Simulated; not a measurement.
# Yb3InC (Pm-3m): reference runs, part 2 of 2

The steps go on from the part before.

**3. Single point, PBE, collinear spin, ferromagnetic start (atoms moved at random, drawn with an rms of 0.05 Å)**

Input file input.yaml:

```yaml
crystal:
  lattice:
    - [5.063247, 0.0, 0.0]
    - [0.0, 5.063247, 0.0]
    - [0.0, 0.0, 5.063247]
  atoms:
    - { symbol: Yb, position: [-0.00357, 0.500154, 0.487286], spin: 1.0 }
    - { symbol: Yb, position: [0.507351, 0.501124, 0.002942], spin: 1.0 }
    - { symbol: Yb, position: [0.494683, -0.00533, 0.501203], spin: 1.0 }
    - { symbol: In, position: [-0.006726, 0.010908, 0.001077] }
    - { symbol: C, position: [0.500759, 0.496702, 0.504146] }
hamiltonian:
  xc: pbe
  pseudopotentials: { kind: paw }
magnetization:
  spin_polarized: true
kpoints:
  mp_grid: { grid: [5, 5, 5] }
scf:
  occupations: { method: fermi_dirac, width: 0.05 }
output:
  forces: true
  stress: true
  eigenvalues: true
```

Potentials or basis: built-in PAW.

Run with:

```sh
> dft run input.yaml --threads 2 --pin off --max-ram 5120MiB --backend cpu --events-out ev --progress --plain --runs-dir out
```

The log of the run:

```text
Warning: where an SCF of this run starts from atoms to list the orders of its open shells, Yb (sites 0, 1, 2, from 0) starts with 0.44 μB on its 4f shell and 0.44 μB on its 5d shell, in the place of the 1.00 μB that the deck gives it: its open shells can hold no more by Hund's first rule. To start from spheres of the given moment, type scf.initial_density.shell_occupations: []
Warning: RAYON_NUM_THREADS=2 ignored (pool sized by the plan → 2); use --threads N
Engine: dft, aarch64-unknown-linux-gnu
Pseudopotentials: kind: paw
[... 88 lines left out ...]
       -3.650420      -0.031737       0.036040
       -0.031737      -3.661877       0.041055
        0.036040       0.041055      -3.669234
  P = ⅓ Tr σ = -3.6605 GPa (-36.605 kbar)
--- Band table (eV; the first three rows and the last of 126) ---
  k-point 0 ↑: bands = ["-40.4051", "-40.3785", "-40.3780", "-12.8528", "-12.8493", "-12.8479", "-12.7047", "-12.7028", "-12.7019", "-12.4844", "-12.4837", "-12.4813", "-2.9094", "-2.9091", "-2.9084", "-2.9037", "-2.9033", "1.5603", "5.1426", "9.9534", "9.9540", "9.9554", "10.4567", "10.4582", "10.4589", "10.4652", "10.4978", "10.4982", "10.4993", "10.5031", "10.5042", "10.5048", "10.5565", "10.5571", "10.5573", "10.5844", "10.5848", "10.6127", "10.6130", "10.6132", "10.9572", "10.9812", "10.9934", "11.0567", "11.0819", "12.0995", "12.1092", "12.1173", "12.9632", "12.9683", "12.9843", "13.7474", "15.5102", "15.5149", "15.5217", "17.0479"]
  k-point 1 ↑: bands = ["-40.4028", "-40.3804", "-40.3783", "-12.8357", "-12.8332", "-12.8273", "-12.7138", "-12.7078", "-12.7006", "-12.5166", "-12.4949", "-12.4920", "-2.9088", "-2.9079", "-2.9072", "-2.9017", "-2.9003", "1.7309", "5.3093", "9.3731", "9.9429", "9.9446", "10.0509", "10.4638", "10.4649", "10.4705", "10.4977", "10.4983", "10.5012", "10.5033", "10.5041", "10.5044", "10.5479", "10.5486", "10.5505", "10.5575", "10.5657", "10.5847", "10.5907", "10.6073", "10.6079", "10.9460", "10.9499", "11.2554", "11.3836", "11.5902", "11.6134", "12.2569", "12.4557", "13.7684", "13.7768", "14.9736", "15.1528", "15.7964", "15.7996", "16.7931"]
  k-point 2 ↑: bands = ["-40.3978", "-40.3855", "-40.3783", "-12.8012", "-12.7989", "-12.7793", "-12.7315", "-12.7230", "-12.7021", "-12.5815", "-12.5142", "-12.5109", "-2.9085", "-2.9057", "-2.9049", "-2.8992", "-2.8949", "2.0439", "5.6222", "8.5219", "9.2338", "9.9251", "9.9259", "10.4805", "10.4813", "10.4856", "10.4948", "10.4961", "10.5009", "10.5023", "10.5115", "10.5161", "10.5303", "10.5326", "10.5338", "10.5348", "10.5360", "10.5780", "10.5846", "10.5935", "10.5944", "10.7761", "10.9094", "10.9113", "11.1448", "11.1489", "12.2431", "12.5471", "13.3192", "14.4992", "14.5579", "14.8571", "14.9324", "15.0657", "16.1985", "16.2317"]
  k-point 62 ↓: bands = ["-40.3944", "-40.3859", "-40.3812", "-12.8493", "-12.8045", "-12.8035", "-12.7231", "-12.6996", "-12.6701", "-12.6470", "-12.4934", "-12.4637", "-2.9079", "-2.9077", "-2.9071", "-2.8957", "-2.8920", "2.3686", "5.9080", "8.4792", "8.7029", "9.2938", "9.9622", "10.2714", "10.3964", "10.4711", "10.4761", "10.4843", "10.5015", "10.5067", "10.5112", "10.5141", "10.5308", "10.5372", "10.5414", "10.5597", "10.5640", "10.5669", "10.5803", "10.5853", "10.5999", "10.6017", "10.6225", "10.7490", "10.8585", "10.9636", "12.9991", "13.0683", "13.7930", "13.9776", "14.2206", "14.7163", "15.3808", "15.6019", "15.7631", "16.2464"]
```

Run time: 2.2 min. Hardware: 2 threads of Arm Neoverse V2, shared host; peak memory 0.84 GiB.

Results:

* Free energy: -47234.7097 eV
* Pressure: -3.7 GPa
* Largest force: 0.246 eV/Å
* Band gap on the k mesh: none (metal or under the smearing width)
* Net moment: 0.00 μB per cell
* Absolute moment: 0.00 μB per cell

Forces in eV/Å, atoms in the order of the input:
```
Yb   0.097 -0.035  0.223
Yb  -0.141 -0.047 -0.159
Yb   0.009  0.163  0.059
In   0.056 -0.110 -0.033
C   -0.022  0.029 -0.091
```

Caveat: spin-orbit coupling is left out, which moves the levels of the heavy elements; without U or exact exchange the f levels are misplaced, which can close gaps and shift moments and volumes; the starting moments weren't kept. The state reached can hang on the start; a lower one may exist.
